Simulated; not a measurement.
# Ge₂H₄Cl₂: a spread of methods and bases, part 2 of 2

Gaussian basis; the settings change from run to run.

## 7. B2GP-PLYP/aug-cc-pVDZ

This run has density fitting with def2-universal-jkfit, high accuracy.

Input file in.yaml:

```yaml
crystal:
  periodic: [false, false, false]
  atoms:
    - {symbol: Cl, position_ang: [-1.410893, 1.875451, -1.248571]}
    - {symbol: Ge, position_ang: [-0.206364, 1.133851, 0.380894]}
    - {symbol: Ge, position_ang: [0.215247, -1.212549, -0.080996]}
    - {symbol: Cl, position_ang: [1.567932, -1.275553, -1.760995]}
    - {symbol: H, position_ang: [-1.020282, 1.349046, 1.667050]}
    - {symbol: H, position_ang: [1.086205, 1.959639, 0.401585]}
    - {symbol: H, position_ang: [-1.059470, -1.957593, -0.496984]}
    - {symbol: H, position_ang: [0.919727, -1.929393, 1.082117]}
basis:
  gaussian: {orbitals: aug-cc-pVDZ, fitting: {mean_field: def2-universal-jkfit}}
hamiltonian: {xc: {name: B2GP-PLYP}}
accuracy: high
```

Started as:

```
$ dft run in.yaml --threads 4 --pin off --events-out ev --progress --plain --max-ram 10444MiB
```

Standard output, cut to the lines that bear on the results:

```text
Functional definition: B2GP-PLYP
  name "B2GP-PLYP"
  cite "Karton, Tarnopolsky, Lamère, Schatz & Martin, J. Phys. Chem. A 112, 12868 (2008) doi:10.1021/jp801805p"
  cite "Becke, Phys. Rev. A 38, 3098 (1988) doi:10.1103/PhysRevA.38.3098"
  cite "Lee, Yang & Parr, Phys. Rev. B 37, 785 (1988) doi:10.1103/PhysRevB.37.785"
[...]
860 factors; integrals over basis functions are off by at most 3.5e-1 eV
[...]
mean field -138101.00204449 eV, -5075.1182169139 hartree, gradient 3.1e-8 eV, S^2 0.000000; 0 other end points of the search recorded, 0 dependent functions left out
28 core orbitals not correlated: weight in the atoms' cores, before any rotation towards them, 1.000 or more for the frozen orbitals, at most 0.000 for the correlated occupied ones
reference -138101.00207089 eV, -5075.1182178839 hartree; 23, 23 occupied and 111, 111 virtual orbitals, 860 factors
second order -17.07705141 eV of doubles, -0.00000000 eV of singles
Total energy: -138107.14980940 eV, -5075.3441431070 hartree
```

Wall time 9 s (4 threads of Arm Neoverse V2, shared host); peak memory 0.47 GiB.

## 8. RPBE/cc-pVDZ

Set apart from the defaults: unrestricted orbitals, D4 dispersion.

in.yaml, as its differences from that of step 7:

```diff
@@ -12,4 +12,5 @@
 basis:
-  gaussian: {orbitals: aug-cc-pVDZ, fitting: {mean_field: def2-universal-jkfit}}
-hamiltonian: {xc: {name: B2GP-PLYP}}
-accuracy: high
+  gaussian: {orbitals: cc-pVDZ}
+magnetization: {spin_polarized: true, initial_magnetization: 0}
+hamiltonian: {xc: {name: RPBE}, dispersion: d4}
+output: {forces: true}
```

Launched as before.

Standard output, cut to the lines that bear on the results:

```text
Functional definition: RPBE
  name "RPBE"
  cite "Hammer, Hansen & Nørskov, Phys. Rev. B 59, 7413 (1999) doi:10.1103/PhysRevB.59.7413"
  cite "Perdew, Burke & Ernzerhof, Phys. Rev. Lett. 77, 3865 (1996) doi:10.1103/PhysRevLett.77.3865"
[...]
1510 factors; their error is unknown
[...]
mean field -138139.73080972 eV, -5076.5414727848 hartree, gradient 5.6e-5 eV, S^2 0.000000; 0 other end points of the search recorded, 0 dependent functions left out
[...]
reference -138139.73084872 eV, -5076.5414742178 hartree; 51, 51 occupied and 59, 59 virtual orbitals, 1510 factors
Total energy: -138140.38488737 eV, -5076.5655096950 hartree
Atom 0 at    -1.410893     1.875451    -1.248571 Å, force    -0.401568     0.246003    -0.546166 eV/Å
Atom 1 at    -0.206364     1.133851     0.380894 Å, force     0.252876    -0.212327     0.313149 eV/Å
Atom 2 at     0.215247    -1.212549    -0.080996 Å, force    -0.282136     0.077173     0.348255 eV/Å
Atom 3 at     1.567932    -1.275553    -1.760995 Å, force     0.450933    -0.019051    -0.562041 eV/Å
Atom 4 at    -1.020282     1.349046     1.667050 Å, force    -0.169635     0.050597     0.274636 eV/Å
Atom 5 at     1.086205     1.959639     0.401585 Å, force     0.269528     0.171292     0.008701 eV/Å
Atom 6 at    -1.059470    -1.957593    -0.496984 Å, force    -0.266325    -0.156366    -0.082534 eV/Å
Atom 7 at     0.919727    -1.929393     1.082117 Å, force     0.146327    -0.157321     0.245999 eV/Å
Dipole moment:    -0.024803    -0.113540     0.553439 e Å
```

Run time: 2.3 s. Hardware: 4 threads of Arm Neoverse V2, shared host.

Largest force 0.721 eV/Å, dipole 2.72 D, ⟨S²⟩ 0.000.

## 9. revPBE0/cc-pVDZ

Set apart from the defaults: finite nuclei, high accuracy.

in.yaml, as its differences from that of step 8:

```diff
@@ -12,5 +12,5 @@
 basis:
-  gaussian: {orbitals: cc-pVDZ}
-magnetization: {spin_polarized: true, initial_magnetization: 0}
-hamiltonian: {xc: {name: RPBE}, dispersion: d4}
+  gaussian: {orbitals: cc-pVDZ, nuclear_model: gaussian}
+hamiltonian: {xc: {name: revPBE0}}
+accuracy: high
 output: {forces: true}
```

Same command.

Standard output, cut to the lines that bear on the results:

```text
Functional definition: revPBE0
  name "revPBE0"
  cite "Zhang & Yang, Phys. Rev. Lett. 80, 890 (1998) doi:10.1103/PhysRevLett.80.890"
  cite "Adamo & Barone, J. Chem. Phys. 110, 6158 (1999) doi:10.1063/1.478522"
  cite "Perdew, Burke & Ernzerhof, Phys. Rev. Lett. 77, 3865 (1996) doi:10.1103/PhysRevLett.77.3865"
[...]
2525 factors; integrals over basis functions are off by at most 4.7e-9 eV
[...]
mean field -138135.57933523 eV, -5076.3889089112 hartree, gradient 5.4e-8 eV, S^2 0.000000; 0 other end points of the search recorded, 0 dependent functions left out
[...]
reference -138135.57933863 eV, -5076.3889090362 hartree; 51, 51 occupied and 59, 59 virtual orbitals, 2525 factors
Total energy: -138135.57933863 eV, -5076.3889090362 hartree
Atom 0 at    -1.410893     1.875451    -1.248571 Å, force    -0.238915     0.165445    -0.298789 eV/Å
Atom 1 at    -0.206364     1.133851     0.380894 Å, force     0.165291    -0.078358     0.243649 eV/Å
Atom 2 at     0.215247    -1.212549    -0.080996 Å, force    -0.186524    -0.020190     0.239544 eV/Å
Atom 3 at     1.567932    -1.275553    -1.760995 Å, force     0.266277    -0.039315    -0.317846 eV/Å
Atom 4 at    -1.020282     1.349046     1.667050 Å, force    -0.050972     0.015612     0.080000 eV/Å
Atom 5 at     1.086205     1.959639     0.401585 Å, force     0.076849     0.054735     0.005410 eV/Å
Atom 6 at    -1.059470    -1.957593    -0.496984 Å, force    -0.076169    -0.051223    -0.023282 eV/Å
Atom 7 at     0.919727    -1.929393     1.082117 Å, force     0.044163    -0.046706     0.071314 eV/Å
Dipole moment:    -0.027201    -0.124512     0.606935 e Å
```

It took 7 s on 4 threads of Arm Neoverse V2, shared host; peak memory 0.63 GiB.

Largest force 0.417 eV/Å, dipole 2.98 D.

## 10. B3LYP5/cc-pVTZ-DK

Options: charge +1, multiplicity 2, atoms shaken by 0.03 Å, high accuracy.

Input file in.yaml:

```yaml
crystal:
  periodic: [false, false, false]
  atoms:
    - {symbol: Cl, position_ang: [-1.389775, 1.893498, -1.210059]}
    - {symbol: Ge, position_ang: [-0.205886, 1.159800, 0.384236]}
    - {symbol: Ge, position_ang: [0.197519, -1.210957, -0.115799]}
    - {symbol: Cl, position_ang: [1.556380, -1.256749, -1.704652]}
    - {symbol: H, position_ang: [-1.042345, 1.351340, 1.606902]}
    - {symbol: H, position_ang: [1.067577, 2.023300, 0.432044]}
    - {symbol: H, position_ang: [-1.023926, -1.956930, -0.488782]}
    - {symbol: H, position_ang: [0.906229, -1.937720, 1.049696]}
basis:
  gaussian: {orbitals: cc-pVTZ-DK}
total_charge: 1
magnetization: {spin_polarized: true, initial_magnetization: 1}
hamiltonian: {xc: {name: B3LYP5}}
accuracy: high
output: {forces: true}
```

The command is unchanged.

Standard output, cut to the lines that bear on the results:

```text
Functional definition: B3LYP5
  name "B3LYP5"
  cite "Stephens, Devlin, Chabalowski & Frisch, J. Phys. Chem. 98, 11623 (1994) doi:10.1021/j100096a001"
  cite "Becke, Phys. Rev. A 38, 3098 (1988) doi:10.1103/PhysRevA.38.3098"
  cite "Lee, Yang & Parr, Phys. Rev. B 37, 785 (1988) doi:10.1103/PhysRevB.37.785"
  cite "Vosko, Wilk & Nusair, Can. J. Phys. 58, 1200 (1980) doi:10.1139/p80-159"
[...]
3443 factors; integrals over basis functions are off by at most 4.8e-9 eV
[...]
mean field -139397.78801816 eV, -5122.7742224530 hartree, gradient 7.4e-8 eV, S^2 0.753994; 4 other end points of the search recorded, 0 dependent functions left out
[...]
reference -139397.78806522 eV, -5122.7742241824 hartree; 51, 50 occupied and 159, 160 virtual orbitals, 3443 factors
Total energy: -139397.78806522 eV, -5122.7742241824 hartree
Relativity: scalar
Atom 0 at    -1.389775     1.893498    -1.210059 Å, force    -0.252126    -0.067774    -0.486966 eV/Å
Atom 1 at    -0.205886     1.159800     0.384236 Å, force     0.507217     1.965502     0.335835 eV/Å
Atom 2 at     0.197519    -1.210957    -0.115799 Å, force     0.527128    -1.779088     0.712870 eV/Å
Atom 3 at     1.556380    -1.256749    -1.704652 Å, force     0.538440     0.218701    -0.716576 eV/Å
Atom 4 at    -1.042345     1.351340     1.606902 Å, force    -0.430295    -0.427091     0.587654 eV/Å
Atom 5 at     1.067577     2.023300     0.432044 Å, force     0.052363    -0.475470    -0.187633 eV/Å
Atom 6 at    -1.023926    -1.956930    -0.488782 Å, force    -0.938740    -0.019071    -0.367220 eV/Å
Atom 7 at     0.906229    -1.937720     1.049696 Å, force    -0.003987     0.584291     0.122037 eV/Å
Dipole moment:    -0.023298    -0.093174     0.451536 e Å
```

Run time: 38 s. Hardware: 4 threads of Arm Neoverse V2, shared host; peak memory 1.8 GiB.

Largest force 2.057 eV/Å, ⟨S²⟩ 0.754.

## 11. All runs side by side

| level | charge | multiplicity | geometry | functions | energy (eV) | time |
| --- | --- | --- | --- | --- | --- | --- |
| BHLYP/cc-pVDZ | 0 | 1 | shaken | 110 | -138147.004 | 1.9 s |
| r2SCAN/ANO-RCC-VTZP | 1 | 2 | shaken | 210 | -139400.591 | 4.4 min |
| PBE-QIDH/aug-pcseg-2 | 0 | 1 | relaxed | 310 | -138105.662 | 35 s |
| HSE06/def2-mTZVPP | 0 | 1 | relaxed | 146 | -138127.137 | 3.8 s |
| r2SCAN/6-31G | 0 | 1 | shaken | 92 | -138125.092 | 2.2 s |
| B2GP-PLYP/aug-cc-pVDZ | 0 | 1 | relaxed | 162 | -138107.150 | 9 s |
| RPBE/cc-pVDZ | 0 | 1 | relaxed | 110 | -138140.385 | 2.3 s |
| revPBE0/cc-pVDZ | 0 | 1 | relaxed | 110 | -138135.579 | 7 s |
| B3LYP5/cc-pVTZ-DK | 1 | 2 | shaken | 210 | -139397.788 | 38 s |

## 12. What came out

The summary covers parts 1 to 2.

```
                                         quantity                         value
                                             runs                             9
                                         quickest          BHLYP/cc-pVDZ, 1.9 s
                                          slowest  r2SCAN/ANO-RCC-VTZP, 4.4 min
spread of total energies, same state and geometry                       34.7 eV
                  dipole, same state and geometry                2.72 to 3.04 D
```

In words: r2SCAN/ANO-RCC-VTZP took 138 times as long as BHLYP/cc-pVDZ. The jobs differ in tasks and options as well as level. The totals spread over 35 eV; they can't be compared across methods or bases. At the PBE0-D4/def2-TZVP geometry and in the same state, runs without warnings or point charges leave forces up to 0.72 eV/Å (RPBE/cc-pVDZ), against 2.9 eV/Å where the atoms were moved. At that geometry and state the dipole changes by 12 % between the lowest and highest value.
